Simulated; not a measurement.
# CH₄BFTe: single points with varied inputs

How do the results and run time of CH₄BFTe respond when the settings are drawn wide?

Program: an electronic-structure code, Gaussian basis. Level of theory: the settings change from run to run. These are calculated values, not measurements.

### 1 The relaxed structure

The geometry comes from an earlier relaxation with PBE0-D4 in a triple-zeta def2 set; it is a stationary point, not always the lowest conformer. Te takes a core potential in def2 sets; no spin-orbit term is included.

8 atoms, charge 0, spin multiplicity 1.

Atoms are counted from 1 here; the program's logs count them from 0.

Bond lengths: C1–Te2 2.143 Å, C1–H5 1.088 Å, C1–H6 1.087 Å, C1–H7 1.087 Å, Te2–B3 2.133 Å, B3–F4 1.321 Å, B3–H8 1.199 Å. Angles: Te2–C1–H5 107.9°, Te2–C1–H6 108.9°, Te2–C1–H7 109.0°, H5–C1–H6 110.2°, H5–C1–H7 110.3°, H6–C1–H7 110.4°, C1–Te2–B3 94.8°, Te2–B3–F4 120.4°, Te2–B3–H8 120.1°, F4–B3–H8 119.5°.

### 2 SPW92/def2-mTZVP

Set apart from the defaults: charge +1, multiplicity 2, a grid of angular degree 23, relativity set to none.

File in.yaml:

```yaml
crystal:
  periodic: [false, false, false]
  atoms:
    - {symbol: C, position_ang: [-0.644597, 1.095034, -0.588200]}
    - {symbol: Te, position_ang: [0.713072, 0.748588, 1.032948]}
    - {symbol: B, position_ang: [0.828415, -1.358453, 0.720359]}
    - {symbol: F, position_ang: [1.583975, -2.109517, 1.501423]}
    - {symbol: H, position_ang: [-0.869364, 0.134499, -1.047946]}
    - {symbol: H, position_ang: [-1.552883, 1.546388, -0.196754]}
    - {symbol: H, position_ang: [-0.172547, 1.756836, -1.310013]}
    - {symbol: H, position_ang: [0.206129, -1.870376, -0.167618]}
basis:
  gaussian: {orbitals: def2-mTZVP, final_grid: {core_spheres: 8, valence_spheres: 7, degree: 23}}
total_charge: 1
magnetization: {spin_polarized: true, initial_magnetization: 1}
hamiltonian: {xc: {name: SPW92}, pseudopotentials: {relativity: none}}
```

Command:

```sh
dft run in.yaml --threads 2 --pin off --events-out ev --progress --plain --max-ram 4352MiB
```

Log:

```text
Functional definition: SPW92
  name "SPW92"
  cite "Dirac, Proc. Camb. Phil. Soc. 26, 376 (1930) doi:10.1017/S0305004100016108"
  cite "Slater, Phys. Rev. 81, 385 (1951) doi:10.1103/PhysRev.81.385"
  cite "Perdew & Wang, Phys. Rev. B 45, 13244 (1992) doi:10.1103/PhysRevB.45.13244"
  exchange = slater_x
  correlation = pw_c
1037 factors; their error is unknown
mean field evaluation 1: about -11712.8243 eV, gradient 7.5e1 eV
mean field evaluation 2: about -11577.7563 eV, gradient 1.8e2 eV
mean field evaluation 4: about -11733.9201 eV, gradient 2.6e1 eV
mean field evaluation 8: about -11736.9709 eV, gradient 2.1e-1 eV
mean field evaluation 16: about -11736.8104 eV, gradient 2.3e-3 eV
mean field -11736.81035684 eV, -431.3198251180 hartree, gradient 5.2e-5 eV, S^2 0.751098; 1 other end points of the search recorded, 0 dependent functions left out
reference -11736.81039396 eV, -431.3198264822 hartree; 24, 23 occupied and 81, 82 virtual orbitals, 1037 factors
Total energy: -11736.81039396 eV, -431.3198264822 hartree
```

It took 0.85 s on 2 threads of Arm Neoverse V2, shared host.

⟨S²⟩ 0.751.

### 3 PBE0-DH/def2-TZVPD

Options: charge +1, multiplicity 2.

in.yaml, as its differences from that of step 2:

```diff
@@ -12,5 +12,6 @@
 basis:
-  gaussian: {orbitals: def2-mTZVP, final_grid: {core_spheres: 8, valence_spheres: 7, degree: 23}}
+  gaussian: {orbitals: def2-TZVPD}
 total_charge: 1
 magnetization: {spin_polarized: true, initial_magnetization: 1}
-hamiltonian: {xc: {name: SPW92}, pseudopotentials: {relativity: none}}
+hamiltonian: {xc: {name: PBE0-DH}}
+output: {forces: true}
```

The command is unchanged.

Log:

```text
Functional definition: PBE0-DH
  name "PBE0-DH"
  cite "Brémond & Adamo, J. Chem. Phys. 135, 024106 (2011) doi:10.1063/1.3604569"
  cite "Perdew, Burke & Ernzerhof, Phys. Rev. Lett. 77, 3865 (1996) doi:10.1103/PhysRevLett.77.3865"
  parameter a = 1/2
  parameter c = 1/8
  exchange = (1 - a)*pbe_x + a*exact_x
  correlation = (1 - c)*pbe_c + c*(mp2_os + mp2_ss)
1563 factors; integrals over basis functions are off by at most 8.2e-4 eV
mean field evaluation 1: about -11763.9464 eV, gradient 5.0e1 eV
mean field evaluation 2: about -11763.9755 eV, gradient 5.0e1 eV
mean field evaluation 4: about -11773.4482 eV, gradient 7.4e0 eV
mean field evaluation 8: about -11773.6674 eV, gradient 9.3e-1 eV
mean field evaluation 16: about -11773.6722 eV, gradient 2.8e-3 eV
mean field evaluation 32: about -11761.0109 eV, gradient 3.5e1 eV
mean field -11773.67220907 eV, -432.6744732017 hartree, gradient 9.9e-6 eV, S^2 0.756546; 2 other end points of the search recorded, 0 dependent functions left out
7 core orbitals not correlated: weight in the atoms' cores, before any rotation towards them, 1.000 or more for the frozen orbitals, at most 0.000 for the correlated occupied ones
reference -11773.67223303 eV, -432.6744740823 hartree; 17, 16 occupied and 185, 186 virtual orbitals, 1563 factors
second order -30.91563933 eV of doubles, -0.00000000 eV of singles
the calculation of the forces begins
Total energy: -11777.53668795 eV, -432.8164901810 hartree
Atom 0 at    -0.644597     1.095034    -0.588200 Å, force     0.090929    -0.406594     0.056191 eV/Å
Atom 1 at     0.713072     0.748588     1.032948 Å, force    -0.363340     1.745789    -0.080394 eV/Å
Atom 2 at     0.828415    -1.358453     0.720359 Å, force     0.733804    -3.123986     0.238899 eV/Å
Atom 3 at     1.583975    -2.109517     1.501423 Å, force    -0.819310     1.262549    -0.750121 eV/Å
Atom 4 at    -0.869364     0.134499    -1.047946 Å, force     0.056468     0.054298     0.074451 eV/Å
Atom 5 at    -1.552883     1.546388    -0.196754 Å, force     0.093596     0.086824     0.160530 eV/Å
Atom 6 at    -0.172547     1.756836    -1.310013 Å, force     0.126395     0.090472     0.135352 eV/Å
Atom 7 at     0.206129    -1.870376    -0.167618 Å, force     0.081457     0.290648     0.165092 eV/Å
Dipole moment:    -0.369821     0.244244    -0.409379 e Å
```

Wall time 35 s (2 threads of Arm Neoverse V2, shared host); peak memory 1.1 GiB.

Largest force 3.218 eV/Å, ⟨S²⟩ 0.757.

### 4 CAM-B3LYP/def2-mTZVPP

Set apart from the defaults: D3(BJ) with three-body dispersion, high accuracy, the search for lower states set to light.

in.yaml, as its differences from that of step 3:

```diff
@@ -12,6 +12,6 @@
 basis:
-  gaussian: {orbitals: def2-TZVPD}
-total_charge: 1
-magnetization: {spin_polarized: true, initial_magnetization: 1}
-hamiltonian: {xc: {name: PBE0-DH}}
+  gaussian: {orbitals: def2-mTZVPP}
+hamiltonian: {xc: {name: CAM-B3LYP}, dispersion: d3bjatm}
+accuracy: high
+scf: {lower_state_search: light}
 output: {forces: true}
```

Same command.

Log:

```text
Functional definition: CAM-B3LYP
  name "CAM-B3LYP"
  cite "Yanai, Tew & Handy, Chem. Phys. Lett. 393, 51 (2004) doi:10.1016/j.cplett.2004.06.011"
  cite "Iikura, Tsuneda, Yanai & Hirao, J. Chem. Phys. 115, 3540 (2001) doi:10.1063/1.1383587"
  cite "Becke, Phys. Rev. A 38, 3098 (1988) doi:10.1103/PhysRevA.38.3098"
  cite "Lee, Yang & Parr, Phys. Rev. B 37, 785 (1988) doi:10.1103/PhysRevB.37.785"
  cite "Vosko, Wilk & Nusair, Can. J. Phys. 58, 1200 (1980) doi:10.1139/p80-159"
  parameter alpha = 0.19
  parameter beta = 0.46
  parameter omega = 0.33/bohr
  parameter ac = 0.81
  # Exact exchange under (alpha + beta erf(omega r))/r, Becke's under what is left of 1/r.
  exchange = (1 - alpha - beta)*b88_x + beta*b88_x_sr(omega) + alpha*exact_x + beta*exact_x_lr(omega)
  correlation = (1 - ac)*vwn5_c + ac*lyp_c
2572 factors; integrals over basis functions are off by at most 4.4e-9 eV
497 factors; integrals over basis functions are off by at most 2.2e-9 eV
mean field evaluation 1: about -11786.8025 eV, gradient 4.2e1 eV
mean field evaluation 2: about -11785.9187 eV, gradient 4.9e1 eV
mean field evaluation 4: about -11789.9929 eV, gradient 1.9e0 eV
mean field evaluation 8: about -11790.1234 eV, gradient 1.2e-1 eV
mean field evaluation 16: about -11790.1234 eV, gradient 6.9e-5 eV
mean field -11790.12343648 eV, -433.2790446578 hartree, gradient 8.6e-9 eV, S^2 0.000000; 0 other end points of the search recorded, 0 dependent functions left out
the calculation of the forces begins
reference -11790.12345557 eV, -433.2790453594 hartree; 24, 24 occupied and 94, 94 virtual orbitals, 2572 factors
Total energy: -11790.26159342 eV, -433.2841218318 hartree
Atom 0 at    -0.644597     1.095034    -0.588200 Å, force    -0.088447     0.036345    -0.100384 eV/Å
Atom 1 at     0.713072     0.748588     1.032948 Å, force     0.150189    -0.032358     0.179650 eV/Å
Atom 2 at     0.828415    -1.358453     0.720359 Å, force    -0.081369    -0.079053    -0.119008 eV/Å
Atom 3 at     1.583975    -2.109517     1.501423 Å, force    -0.017176     0.019858    -0.017613 eV/Å
Atom 4 at    -0.869364     0.134499    -1.047946 Å, force    -0.025027     0.073380    -0.018116 eV/Å
Atom 5 at    -1.552883     1.546388    -0.196754 Å, force     0.019375    -0.024544    -0.059506 eV/Å
Atom 6 at    -0.172547     1.756836    -1.310013 Å, force    -0.055395    -0.035672     0.002540 eV/Å
Atom 7 at     0.206129    -1.870376    -0.167618 Å, force     0.097849     0.042043     0.132437 eV/Å
Dipole moment:    -0.241848     0.191195    -0.260740 e Å
```

Run time: 8.5 s. Hardware: 2 threads of Arm Neoverse V2, shared host; peak memory 0.55 GiB.

Largest force 0.236 eV/Å, dipole 1.94 D.

### 5 B2PLYP/ANO-RCC-VTZP

Set apart from the defaults: unrestricted orbitals, relativity set to none.

in.yaml, as its differences from that of step 4:

```diff
@@ -12,6 +12,5 @@
 basis:
-  gaussian: {orbitals: def2-mTZVPP}
-hamiltonian: {xc: {name: CAM-B3LYP}, dispersion: d3bjatm}
-accuracy: high
-scf: {lower_state_search: light}
+  gaussian: {orbitals: ANO-RCC-VTZP}
+magnetization: {spin_polarized: true, initial_magnetization: 0}
+hamiltonian: {xc: {name: B2PLYP}, pseudopotentials: {relativity: none}}
 output: {forces: true}
```

Same command.

Log:

```text
Functional definition: B2PLYP
  name "B2PLYP"
  cite "Grimme, J. Chem. Phys. 124, 034108 (2006) doi:10.1063/1.2148954"
  cite "Becke, Phys. Rev. A 38, 3098 (1988) doi:10.1103/PhysRevA.38.3098"
  cite "Lee, Yang & Parr, Phys. Rev. B 37, 785 (1988) doi:10.1103/PhysRevB.37.785"
  parameter a = 0.53
  parameter c = 0.27
  exchange = (1 - a)*b88_x + a*exact_x
  correlation = (1 - c)*lyp_c + c*(mp2_os + mp2_ss)
1428 factors; integrals over basis functions are off by at most 9.3e-4 eV
mean field evaluation 1: about -178575.7180 eV, gradient 2.9e1 eV
mean field evaluation 2: about -178575.8178 eV, gradient 2.9e1 eV
mean field evaluation 4: about -178578.9371 eV, gradient 3.2e0 eV
mean field evaluation 8: about -178578.9677 eV, gradient 2.3e-1 eV
mean field evaluation 16: about -178578.9680 eV, gradient 1.7e-4 eV
mean field -178578.96797103 eV, -6562.6560277633 hartree, gradient 4.7e-6 eV, S^2 0.000000; 0 other end points of the search recorded, 0 dependent functions left out
21 core orbitals not correlated: weight in the atoms' cores, before any rotation towards them, 0.994 or more for the frozen orbitals, at most 0.000 for the correlated occupied ones
reference -178578.96817261 eV, -6562.6560351712 hartree; 17, 17 occupied and 176, 176 virtual orbitals, 1428 factors
second order -35.23340900 eV of doubles, -0.00000000 eV of singles
the calculation of the forces begins
WARN: the results are in doubt because the basis set is contracted for relativity, which is off
Total energy: -178588.48119304 eV, -6563.0056322239 hartree
Atom 0 at    -0.644597     1.095034    -0.588200 Å, force     3.547005    -0.613890     4.308999 eV/Å
Atom 1 at     0.713072     0.748588     1.032948 Å, force    -3.304258    -2.740633    -4.719127 eV/Å
Atom 2 at     0.828415    -1.358453     0.720359 Å, force    -0.138806     3.100679     0.503519 eV/Å
Atom 3 at     1.583975    -2.109517     1.501423 Å, force    -0.053676    -0.052243    -0.079566 eV/Å
Atom 4 at    -0.869364     0.134499    -1.047946 Å, force     0.025101     0.316994     0.084478 eV/Å
Atom 5 at    -1.552883     1.546388    -0.196754 Å, force     0.131887     0.027073    -0.447193 eV/Å
Atom 6 at    -0.172547     1.756836    -1.310013 Å, force    -0.462799    -0.070682     0.027014 eV/Å
Atom 7 at     0.206129    -1.870376    -0.167618 Å, force     0.255544     0.032702     0.321876 eV/Å
Dipole moment:    -0.317505     0.117107    -0.371278 e Å
In doubt: the basis set is contracted for relativity, which is off
```

Run time: 61 s. Hardware: 2 threads of Arm Neoverse V2, shared host; peak memory 1.2 GiB.

Largest force 6.380 eV/Å, dipole 2.41 D, ⟨S²⟩ 0.000. The log holds a warning on this run.

### 6 B2PLYP/def2-TZVPP

This run has atoms shaken by 0.03 Å, density fitting with def2-universal-jkfit, high accuracy, the search for lower states set to full.

File in.yaml:

```yaml
crystal:
  periodic: [false, false, false]
  atoms:
    - {symbol: C, position_ang: [-0.668159, 1.065575, -0.599203]}
    - {symbol: Te, position_ang: [0.734587, 0.743656, 1.097145]}
    - {symbol: B, position_ang: [0.828267, -1.366879, 0.763904]}
    - {symbol: F, position_ang: [1.549336, -2.148809, 1.495690]}
    - {symbol: H, position_ang: [-0.866189, 0.136026, -1.043898]}
    - {symbol: H, position_ang: [-1.565875, 1.552621, -0.240053]}
    - {symbol: H, position_ang: [-0.146605, 1.768195, -1.315819]}
    - {symbol: H, position_ang: [0.174017, -1.883702, -0.156910]}
basis:
  gaussian: {orbitals: def2-TZVPP, fitting: {mean_field: def2-universal-jkfit}}
hamiltonian: {xc: {name: B2PLYP}}
accuracy: high
scf: {lower_state_search: full}
output: {forces: true}
```

The command is unchanged.

Log:

```text
Functional definition: B2PLYP
  name "B2PLYP"
  cite "Grimme, J. Chem. Phys. 124, 034108 (2006) doi:10.1063/1.2148954"
  cite "Becke, Phys. Rev. A 38, 3098 (1988) doi:10.1103/PhysRevA.38.3098"
  cite "Lee, Yang & Parr, Phys. Rev. B 37, 785 (1988) doi:10.1103/PhysRevB.37.785"
  parameter a = 0.53
  parameter c = 0.27
  exchange = (1 - a)*b88_x + a*exact_x
  correlation = (1 - c)*lyp_c + c*(mp2_os + mp2_ss)
517 factors; integrals over basis functions are off by at most 1.6e0 eV
mean field evaluation 1: about -11771.8705 eV, gradient 4.2e1 eV
mean field evaluation 2: about -11771.8701 eV, gradient 4.2e1 eV
mean field evaluation 4: about -11775.5003 eV, gradient 4.2e0 eV
mean field evaluation 8: about -11775.5287 eV, gradient 1.1e-1 eV
mean field evaluation 16: about -11775.5288 eV, gradient 2.3e-5 eV
mean field -11775.52875299 eV, -432.7426999324 hartree, gradient 4.3e-8 eV, S^2 0.000000; 0 other end points of the search recorded, 0 dependent functions left out
7 core orbitals not correlated: weight in the atoms' cores, before any rotation towards them, 1.000 or more for the frozen orbitals, at most 0.000 for the correlated occupied ones
reference -11775.52877838 eV, -432.7427008652 hartree; 17, 17 occupied and 175, 175 virtual orbitals, 517 factors
second order -31.99566808 eV of doubles, -0.00000000 eV of singles
the calculation of the forces begins
Total energy: -11784.16760876 eV, -433.0601720261 hartree
Atom 0 at    -0.668159     1.065575    -0.599203 Å, force     1.420292     2.207614     0.145315 eV/Å
Atom 1 at     0.734587     0.743656     1.097145 Å, force    -0.574536     0.125379    -0.601002 eV/Å
Atom 2 at     0.828267    -1.366879     0.763904 Å, force    -1.400751     0.220237    -1.664123 eV/Å
Atom 3 at     1.549336    -2.148809     1.495690 Å, force     0.918931    -0.823495     0.957244 eV/Å
Atom 4 at    -0.866189     0.136026    -1.043898 Å, force    -0.211905    -1.156093    -0.512364 eV/Å
Atom 5 at    -1.565875     1.552621    -0.240053 Å, force    -0.033425    -0.121524     0.152980 eV/Å
Atom 6 at    -0.146605     1.768195    -1.315819 Å, force    -0.607640    -0.977042     0.811635 eV/Å
Atom 7 at     0.174017    -1.883702    -0.156910 Å, force     0.489034     0.524923     0.710315 eV/Å
Dipole moment:    -0.200488     0.184061    -0.216211 e Å
```

Wall time 21 s (2 threads of Arm Neoverse V2, shared host); peak memory 0.52 GiB.

Largest force 2.629 eV/Å, dipole 1.67 D.

### 7 r2SCANh/x2c-TZVPPall

This run has charge -1, multiplicity 2, the search for lower states set to off.

File in.yaml:

```yaml
crystal:
  periodic: [false, false, false]
  atoms:
    - {symbol: C, position_ang: [-0.644597, 1.095034, -0.588200]}
    - {symbol: Te, position_ang: [0.713072, 0.748588, 1.032948]}
    - {symbol: B, position_ang: [0.828415, -1.358453, 0.720359]}
    - {symbol: F, position_ang: [1.583975, -2.109517, 1.501423]}
    - {symbol: H, position_ang: [-0.869364, 0.134499, -1.047946]}
    - {symbol: H, position_ang: [-1.552883, 1.546388, -0.196754]}
    - {symbol: H, position_ang: [-0.172547, 1.756836, -1.310013]}
    - {symbol: H, position_ang: [0.206129, -1.870376, -0.167618]}
basis:
  gaussian: {orbitals: x2c-TZVPPall}
total_charge: -1
magnetization: {spin_polarized: true, initial_magnetization: 1}
hamiltonian: {xc: {name: r2SCANh}}
scf: {lower_state_search: off}
output: {forces: true}
```

Launched as before.

Log:

```text
Functional definition: r2SCANh
  name "r2SCANh"
  cite "Bursch, Neugebauer, Ehlert & Grimme, J. Chem. Phys. 156, 134105 (2022) doi:10.1063/5.0086040"
  cite "Furness, Kaplan, Ning, Perdew & Sun, J. Phys. Chem. Lett. 11, 8208 (2020) doi:10.1021/acs.jpclett.0c02405"
  cite "Furness, Kaplan, Ning, Perdew & Sun, J. Phys. Chem. Lett. 11, 9248 (2020) doi:10.1021/acs.jpclett.0c03077"
  parent r2scan
  parameter a = 0.1
  parameter k0 = 0.174
  parameter k1 = 0.065
  parameter a1 = 4.9479
  exchange = (1 - a)*r2scan_x(k0 = k0, k1 = k1, a1 = a1) + a*exact_x
  correlation = r2scan_c
these checks for a lower state are left out or cut short: stability, starts, cluster_reference, orbital_swaps, neighbouring_geometries, increment
1298 factors; their error is unknown
mean field evaluation 1: about -189365.1735 eV, gradient 3.2e1 eV
mean field evaluation 2: about -189353.6383 eV, gradient 5.5e1 eV
mean field evaluation 4: about -189368.8516 eV, gradient 1.5e1 eV
mean field evaluation 8: about -189370.4330 eV, gradient 4.0e-1 eV
mean field evaluation 16: about -189370.5436 eV, gradient 1.8e-2 eV
mean field evaluation 32: about -189370.5436 eV, gradient 8.2e-6 eV
mean field -189370.54364700 eV, -6959.2391190626 hartree, gradient 8.2e-6 eV, S^2 0.759164; 0 other end points of the search recorded, 0 dependent functions left out
the calculation of the forces begins
reference -189370.54366068 eV, -6959.2391195654 hartree; 39, 38 occupied and 170, 171 virtual orbitals, 1298 factors
Total energy: -189370.54366068 eV, -6959.2391195654 hartree
Relativity: scalar
Atom 0 at    -0.644597     1.095034    -0.588200 Å, force    -0.105769     0.048652    -0.122595 eV/Å
Atom 1 at     0.713072     0.748588     1.032948 Å, force     0.129160     1.415231     0.471456 eV/Å
Atom 2 at     0.828415    -1.358453     0.720359 Å, force    -1.610595     0.009432    -2.008071 eV/Å
Atom 3 at     1.583975    -2.109517     1.501423 Å, force     1.789175    -1.511975     1.906386 eV/Å
Atom 4 at    -0.869364     0.134499    -1.047946 Å, force     0.058959    -0.002436     0.074419 eV/Å
Atom 5 at    -1.552883     1.546388    -0.196754 Å, force    -0.001247    -0.005156    -0.079527 eV/Å
Atom 6 at    -0.172547     1.756836    -1.310013 Å, force    -0.074055    -0.019117    -0.021286 eV/Å
Atom 7 at     0.206129    -1.870376    -0.167618 Å, force    -0.185628     0.065370    -0.220782 eV/Å
Dipole moment:    -0.192303     0.933165    -0.038255 e Å
Checks for a lower state left out: stability, starts, cluster_reference, orbital_swaps, neighbouring_geometries, increment
```

Wall time 14 s (2 threads of Arm Neoverse V2, shared host); peak memory 0.71 GiB.

Largest force 3.020 eV/Å, ⟨S²⟩ 0.759.

### 8 PBE0-DH/def2-SVP

Options: unrestricted orbitals.

in.yaml, as its differences from that of step 7:

```diff
@@ -12,7 +12,5 @@
 basis:
-  gaussian: {orbitals: x2c-TZVPPall}
-total_charge: -1
-magnetization: {spin_polarized: true, initial_magnetization: 1}
-hamiltonian: {xc: {name: r2SCANh}}
-scf: {lower_state_search: off}
+  gaussian: {orbitals: def2-SVP}
+magnetization: {spin_polarized: true, initial_magnetization: 0}
+hamiltonian: {xc: {name: PBE0-DH}}
 output: {forces: true}
```

The command is unchanged.

Log:

```text
Functional definition: PBE0-DH
  name "PBE0-DH"
  cite "Brémond & Adamo, J. Chem. Phys. 135, 024106 (2011) doi:10.1063/1.3604569"
  cite "Perdew, Burke & Ernzerhof, Phys. Rev. Lett. 77, 3865 (1996) doi:10.1103/PhysRevLett.77.3865"
  parameter a = 1/2
  parameter c = 1/8
  exchange = (1 - a)*pbe_x + a*exact_x
  correlation = (1 - c)*pbe_c + c*(mp2_os + mp2_ss)
958 factors; integrals over basis functions are off by at most 1.1e-3 eV
mean field evaluation 1: about -11774.2224 eV, gradient 2.3e1 eV
mean field evaluation 2: about -11774.2860 eV, gradient 2.3e1 eV
mean field evaluation 4: about -11776.6603 eV, gradient 1.7e0 eV
mean field evaluation 8: about -11776.6751 eV, gradient 2.3e-1 eV
mean field evaluation 16: about -11776.6754 eV, gradient 4.9e-5 eV
mean field -11776.67535752 eV, -432.7848368714 hartree, gradient 7.5e-6 eV, S^2 0.000000; 0 other end points of the search recorded, 0 dependent functions left out
7 core orbitals not correlated: weight in the atoms' cores, before any rotation towards them, 1.000 or more for the frozen orbitals, at most 0.000 for the correlated occupied ones
reference -11776.67537382 eV, -432.7848374705 hartree; 17, 17 occupied and 64, 64 virtual orbitals, 958 factors
second order -18.03315662 eV of doubles, -0.00000000 eV of singles
the calculation of the forces begins
Total energy: -11778.92951839 eV, -432.8676757558 hartree
Atom 0 at    -0.644597     1.095034    -0.588200 Å, force     0.091141    -0.037111     0.108732 eV/Å
Atom 1 at     0.713072     0.748588     1.032948 Å, force     0.081418    -0.015418     0.097367 eV/Å
Atom 2 at     0.828415    -1.358453     0.720359 Å, force     0.144001    -0.012935     0.176723 eV/Å
Atom 3 at     1.583975    -2.109517     1.501423 Å, force    -0.069725     0.088948    -0.068218 eV/Å
Atom 4 at    -0.869364     0.134499    -1.047946 Å, force    -0.063527    -0.141518    -0.106305 eV/Å
Atom 5 at    -1.552883     1.546388    -0.196754 Å, force    -0.170665     0.078894     0.048897 eV/Å
Atom 6 at    -0.172547     1.756836    -1.310013 Å, force     0.067367     0.115992    -0.141795 eV/Å
Atom 7 at     0.206129    -1.870376    -0.167618 Å, force    -0.080010    -0.076852    -0.115402 eV/Å
Dipole moment:    -0.235247     0.165050    -0.258131 e Å
```

Wall time 7 s (2 threads of Arm Neoverse V2, shared host); peak memory 0.28 GiB.

Largest force 0.228 eV/Å, dipole 1.86 D, ⟨S²⟩ 0.000.

(Continued in part 2 of 2.)
